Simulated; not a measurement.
# MgB2: single points about a listed cell, part 2 of 2

A set of self-consistent runs on MgB2 under further strains and shifts, swapped elements, to map its energy surface near the listed cell.

DFT PBEsol, scalar-relativistic, plane waves, PAW.

### Step 6. Changed: mixing.algorithm msr1, mixing.beta 0.1, mixing.ndim 8

File input.yaml:

```yaml
crystal:
  lattice:
    - [3.2340062396, 0.0537098623, 0.1068644244]
    - [-1.5704890147, 2.7201756798, -0.2137335511]
    - [0.12203672, -0.21138, 3.42516629]
  atoms:
    - { symbol: Mg, position: [0.0, -0.0977172733, 0.0144339035] }
    - { symbol: B, position: [0.3908981978, 0.7443077356, 0.4927830482] }
    - { symbol: B, position: [0.6091018022, 0.3534095378, 0.4927830482] }
basis:
  ecutwfc: 420
kpoints:
  mp_grid: { grid: [14, 14, 12] }
hamiltonian:
  xc: pbesol
scf:
  occupations: { method: gaussian, width: 0.1 }
  mixing: { algorithm: msr1, beta: 0.1, ndim: 8 }
output:
  forces: true
  eigenvalues: true
  stress: true
```

On the command line:

```sh
> dft run input.yaml --threads 1 --pin off --max-ram 1331MiB --backend cpu --events-out ev --progress --plain --runs-dir out
```

The log of the run, shortened:

```text
Warning: crystal.lattice misses the space group found at crystal.symmetry.tolerance 1.0e-5 in a digit that the deck types, which is why this is a warning: making the lattice exact moves one of its numbers by a whole unit of that number's last typed decimal, or more. The operation that it [...]
Warning: RAYON_NUM_THREADS=1 ignored (pool sized by the plan → 1); use --threads N
[...]
Pseudopotentials: kind: paw
Pseudopotential: Mg, paw, valence charge 10, recommended cutoff 420 eV (normal), Mg.paw
Pseudopotential: B, paw, valence charge 3, recommended cutoff 420 eV (normal), B.paw
Functional definition: PBEsol
[...]
Crystal: 3 atoms, lattice volume = 30.273 Å³
Basis set: ecut = 420 eV, 603 PW (Γ), exchange–correlation on 48×48×48 points (8 copies of the dense FFT grid, shifted against one another)
Bands: 12, of which v1, the nominal top of the filled ones, is band 8 counted from 1 (7 counted from 0)
Symmetry: 2 space group operations
Space group: Cm (ITA 8), of the structure as read, at distance tolerance 3.1e-5 Å
k-points: 639 of 2352 (time reversal used)
[...]
SCF iter   1: F=—  HF=-2217.023832 eV  |F-HF|=—  |Δ(HF+E_count)|=         —  Δρ=4.35e-3  dr2=6.92e-3  ethr=1.77e-3  ⟨swp⟩=5.0  Hψ=41810  notcnv=0
[...]
SCF iter   7: F=-2217.021506 eV  HF=-2217.021506 eV  |F-HF|=3.71e-10  |Δ(HF+E_count)|=   1.03e-8  Δρ=1.85e-6  dr2=4.12e-10  ethr=5.68e-10  ⟨swp⟩=2.2  Hψ=28060  notcnv=0
[...]
SCF converged after 7 iterations
Free energy (F): -2217.021506 eV
[...]
E sigma→0 (E₀):  -2217.020273 eV
Entropy (-TS):   -0.002466 eV (-0.822 meV/atom)
Fermi energy:    8.844923 eV
[...]
--- Forces (eV/Å), atoms counted from 1 ---
  atom   1  Mg    -0.67734846     1.17320196     0.34084429
  atom   2  B     -0.30091529    -0.95586874    -0.17042639
  atom   3  B      0.97826425    -0.21733408    -0.17042641
[...]
--- Stress (GPa, compression-positive) ---
       -7.787331       1.198118      -2.591244
        1.198118      -9.170798       4.488167
       -2.591244       4.488167      18.138148
  P = ⅓ Tr σ = 0.3933 GPa (3.933 kbar)
--- Band table (eV; the first three rows and the last of 639) ---
  k-point 0: bands = ["-65.9946", "-32.9518", "-32.9295", "-32.9248", "-3.4906", "6.4024", "7.0803", "10.4234", "11.4258", "11.4435", "15.3389", "16.7825"]
[...]
```

Wall time 40 s (1 thread of an Arm CPU, shared host); peak memory 0.58 GiB.

| run | ending | energy change | pressure (GPa) | gap (eV) | force (eV/Å) | cycles | time |
| --- | --- | --- | --- | --- | --- | --- | --- |
| step 5 | converged | 0 | 0.4 | 0.00 | 1.40 | 6 | 32 s |
| variant | converged | 0.0 meV/atom | 0.4 | 0.00 | 1.40 | 7 | 40 s |

With the changed mixing the energy agrees within 0.5 meV/atom. Cost: 7 SCF cycles against 6.

### Step 7. A distortion that keeps the symmetry

Against the listed cell: strain xx, yy, zz, yz, xz, xy = -3.5, -3.5, -0.5, +0.0, +0.0, +0.0 %.

File input.yaml:

```yaml
crystal:
  lattice:
    - [2.9760693306, 0.0, 0.0]
    - [-1.4880346653, 2.5773516437, 0.0]
    - [0.0, 0.0, 3.50429287]
  atoms:
    - { symbol: Mg, position: [0.0, 0.0, 0.0] }
    - { symbol: B, position: [0.3333333333, 0.6666666667, 0.5] }
    - { symbol: B, position: [0.6666666667, 0.3333333333, 0.5] }
basis:
  ecutwfc: 420
kpoints:
  mp_grid: { grid: [15, 15, 10] }
hamiltonian:
  xc: pbesol
scf:
  occupations: { method: gaussian, width: 0.1 }
output:
  forces: true
  stress: true
  eigenvalues: true
  write_density: true
  write_potential: true
  elf: true
  volumetric_format: npy
```

On the command line:

```sh
> dft run input.yaml --threads 1 --pin off --max-ram 1331MiB --backend cpu --events-out ev --progress --plain --runs-dir out
```

The log of the run, shortened:

```text
Warning: RAYON_NUM_THREADS=1 ignored (pool sized by the plan → 1); use --threads N
[...]
Pseudopotentials: kind: paw
Pseudopotential: Mg, paw, valence charge 10, recommended cutoff 420 eV (normal), Mg.paw
Pseudopotential: B, paw, valence charge 3, recommended cutoff 420 eV (normal), B.paw
Functional definition: PBEsol
[...]
Crystal: 3 atoms, lattice volume = 26.879 Å³
Basis set: ecut = 420 eV, 527 PW (Γ), exchange–correlation on 40×40×48 points (8 copies of the dense FFT grid, shifted against one another)
Bands: 12, of which v1, the nominal top of the filled ones, is band 8 counted from 1 (7 counted from 0)
Symmetry: 24 space group operations
Space group: P6/mmm (ITA 191), of the structure as read, at distance tolerance 3.0e-5 Å
k-points: 162 of 2250
[...]
SCF iter   1: F=—  HF=-2217.720739 eV  |F-HF|=—  |Δ(HF+E_count)|=         —  Δρ=5.29e-3  dr2=1.11e-2  ethr=1.77e-3  ⟨swp⟩=5.0  Hψ=10432  notcnv=0
[...]
the search or the solves at the SCF's close seem to have found levels that the self-consistency loop had missed (the run counts 1). By its estimate they hold under 1e-12 electrons; where the run keeps them, the occupations were computed again with them
[...]
SCF converged after 6 iterations
Free energy (F): -2217.717110 eV
[...]
E sigma→0 (E₀):  -2217.715556 eV
Entropy (-TS):   -0.003108 eV (-1.036 meV/atom)
Fermi energy:    10.057297 eV
[...]
--- Forces (eV/Å), atoms counted from 1 ---
  atom   1  Mg     0.00000000    -0.00000000     0.00000000
  atom   2  B      0.00000000    -0.00000000    -0.00000000
  atom   3  B      0.00000000     0.00000000     0.00000000
[...]
--- Stress (GPa, compression-positive) ---
       16.163386      -0.000000       0.000000
       -0.000000      16.163386       0.000000
        0.000000       0.000000       1.448669
  P = ⅓ Tr σ = 11.2585 GPa (112.585 kbar)
--- Band table (eV; the first three rows and the last of 162) ---
  k-point 0: bands = ["-64.6061", "-31.5407", "-31.5407", "-31.5313", "-2.8443", "6.6321", "10.6350", "10.6350", "11.3541", "16.9898", "16.9898", "19.5138"]
[...]
```

Run time: 6.6 s. Hardware: 1 thread of an Arm CPU, shared host; peak memory 0.36 GiB.

Density in a lattice plane of the grid's cell (edges 2.98 and 2.98 Å, at 0.500 of the third edge), which holds B.

Ten even steps from ' ' (0.12 e/Å³) to '@' (0.91 e/Å³):
```
      ....::--++**%%@@@@@@@@##**==--::....      
    ....::--==**##%%@@@@@@%%##++==--::..        
  ....::--==**##%%@@@@@@%%%%**++==--::....      
..::----++**####%%%%%%%%%%##**++==--::..........
----==++**####**++++++**####**++==----::::::::::
==++**######**==::--++####%%##**++==------------
**####%%%%##++--::==**%%%%%%##**++++========++++
##%%@@@@%%##++====**%%@@@@@@%%####************##
@@@@@@@@@@##****##%%@@@@@@@@@@%%%%########%%%%%%
@@@@@@@@%%######%%@@@@@@@@@@@@@@%%######%%@@@@@@
@@%%%%%%########%%%%@@@@@@@@@@%%##****##@@@@@@@@
####************####%%@@@@@@%%**====++##%%@@@@%%
**++++========++++**##%%%%%%**==::--++##%%%%####
==------------==++**##%%####++--::==**######**++
--::::::::::----==++**####**++++++**####**++==--
............::--==++**##%%%%%%%%%%####**++----::
        ....::--==++**%%%%@@@@@@%%##**==--::....
          ..::--==++##%%@@@@@@%%##**==--::....  
        ....::--==**##@@@@@@@@%%**++--::....    
        ....--==++##%%@@@@@@%%##++==--....      
```
Columns run along the first of these edges and rows up along the second, over one cell in 24 and 20 even steps from the bottom left corner. Atoms in the plane (fractional): B at (0.33, 0.67), B at (0.67, 0.33).

ELF in the same plane.

Ten even steps from ' ' (0.01) to '@' (0.91):
```
  ....::--++**##%%@@@@@@@@@@@@%%##**++--::....  
..::::--==****##%%%%%%%%%%%%%%##**++==--::......
::--==++++************************++==--::::::::
====++****++++==--::::--====++****++++==--------
++********==::..      ..--++****##**++++======++
########++--..        ..==**########**++++++****
%%%%%%##++::        ..--**%%%%%%%%####******##%%
@@@@@@##++::      ..--**%%@@@@@@%%##******##%%@@
@@@@@@##++::....::==##%%@@@@@@%%##**++++**##%%@@
@@@@@@##++------++##%%@@@@@@%%##++------++##@@@@
@@@@%%##**++++**##%%@@@@@@%%##==::....::++##@@@@
@@@@%%##******##%%@@@@@@%%**--..      ::++##@@@@
%%%%##******####%%%%%%%%**--..        ::++##%%%%
##****++++++**########**==..        ..--++######
++++======++++**##****++--..      ..::==********
==--------==++++****++====--::::--==++++****++==
::::::::::--==++************************++++==--
........::--==++**##%%%%%%%%%%%%%%##****==--::::
    ....::--++**##%%@@@@@@@@@@@@%%##**++--::....
    ....--==++##%%@@@@@@@@@@@@@@%%##++==--....  
```
Columns run along the first of these edges and rows up along the second, over one cell in 24 and 20 even steps from the bottom left corner. Atoms in the plane (fractional): B at (0.33, 0.67), B at (0.67, 0.33).

Both are smooth fields of the valence electrons: close to the nuclei they are not physical.

Maxima of ELF outside the ion cores: 0.91 on the B–B line, 0.9 Å from B.

### Step 8. Changed: occupations.method cold, occupations.width 0.01, dr2_threshold 1.0e-11, spin_polarized true

Edit input.yaml of step 7 so:

```diff
@@ -16,10 +16,9 @@
 scf:
-  occupations: { method: gaussian, width: 0.1 }
+  occupations: { method: cold, width: 0.01 }
+  convergence: { dr2_threshold: 1.0e-11 }
 output:
   forces: true
+  eigenvalues: true
   stress: true
-  eigenvalues: true
-  write_density: true
-  write_potential: true
-  elf: true
-  volumetric_format: npy
+magnetization:
+  spin_polarized: true
```

On the command line:

```sh
> dft run input.yaml --threads 1 --pin off --max-ram 1331MiB --backend cpu --events-out ev --progress --plain --runs-dir out
```

The log of the run, shortened:

```text
Warning: RAYON_NUM_THREADS=1 ignored (pool sized by the plan → 1); use --threads N
[...]
Pseudopotentials: kind: paw
Pseudopotential: Mg, paw, valence charge 10, recommended cutoff 420 eV (normal), Mg.paw
Pseudopotential: B, paw, valence charge 3, recommended cutoff 420 eV (normal), B.paw
Functional definition: PBEsol
[...]
Crystal: 3 atoms, lattice volume = 26.879 Å³
Basis set: ecut = 420 eV, 527 PW (Γ), exchange–correlation on 40×40×48 points (8 copies of the dense FFT grid, shifted against one another)
Bands: 12, of which v1, the nominal top of the filled ones, is band 8 counted from 1 (7 counted from 0)
Symmetry: 24 space group operations
Space group: P6/mmm (ITA 191), of the structure as read, at distance tolerance 3.0e-5 Å
k-points: 162 of 2250
[...]
Magnetization: 0.0000 μB (8.0000 up, 8.0000 down)
Absolute magnetization: 0.0000 μB (∫|ρ↑−ρ↓|)
Spin contamination: 0.0000 ħ² per cell (⟨S²⟩ above its minimum at these occupations)
Per-site moments (μB) at R_I (Å): [(0.0, 1.0122943879168715), (0.0, 0.7087717020207106), (0.0, 0.7087717020207106)]
Free energy (F): -2217.715348 eV
[...]
E sigma→0 (E₀):  -2217.715344 eV
Entropy (-TS):   -0.000011 eV (-0.004 meV/atom)
Fermi energy:    10.028253 eV
[...]
--- Forces (eV/Å), atoms counted from 1 ---
  atom   1  Mg     0.00000000    -0.00000000     0.00000000
  atom   2  B      0.00000000    -0.00000000    -0.00000000
  atom   3  B      0.00000000     0.00000000     0.00000000
[...]
--- Stress (GPa, compression-positive) ---
       16.200304      -0.000000       0.000000
       -0.000000      16.200304       0.000000
        0.000000       0.000000       1.368284
  P = ⅓ Tr σ = 11.2563 GPa (112.563 kbar)
--- Band table (eV; the first three rows and the last of 324) ---
  k-point 0 ↑: bands = ["-64.5992", "-31.5336", "-31.5336", "-31.5249", "-2.8479", "6.6298", "10.6283", "10.6283", "11.3554", "16.9848", "16.9848", "19.5114"]
[...]
```

Wall time 11 s (1 thread of an Arm CPU, shared host); peak memory 0.37 GiB.

| run | ending | energy change | pressure (GPa) | gap (eV) | force (eV/Å) | cycles | time |
| --- | --- | --- | --- | --- | --- | --- | --- |
| step 7 | converged | 0 | 11.3 | 0.00 | 0.00 | 6 | 6.6 s |
| variant | converged | +0.1 meV/atom (σ→0) | 11.3 | 0.00 | 0.00 | 14 | 11 s |


### Step 9. Summary of results

The summary covers parts 1 to 2.

| step | case | energy (meV/atom) | pressure (GPa) | largest force (eV/Å) | gap on the mesh (eV) |
| --- | --- | --- | --- | --- | --- |
|  | listed cell, run earlier | 0 | -3.2 | 0.00 | 0.00 |
| 3 | substitution of an element, cell strained: Mg → Be | n/a | -1.4 | 0.00 | 0.00 |
| 5 | a change within a subgroup | +254.2* | 0.4 | 1.40 | 0.00 |
| 7 | a distortion that keeps the symmetry | +22.4* | 11.3 | 0.00 | 0.00 |

Energies are counted from the listed cell, with the smearing taken to zero; a star marks another k mesh, which can shift energies by itself, so starred rows don't rank against the others. Other atoms or functionals have another zero of energy (n/a). A gap of 0.00 means none on the mesh at this level.

At the listed geometry the pressure is -3.2 GPa and the largest force 0.00 eV/Å: not this functional's equilibrium. Among the distorted cells of the listed formula and level the largest force, 1.40 eV/Å, acts on Mg1 in step 5. The distorted cells of the listed formula and level show no gap on the mesh.
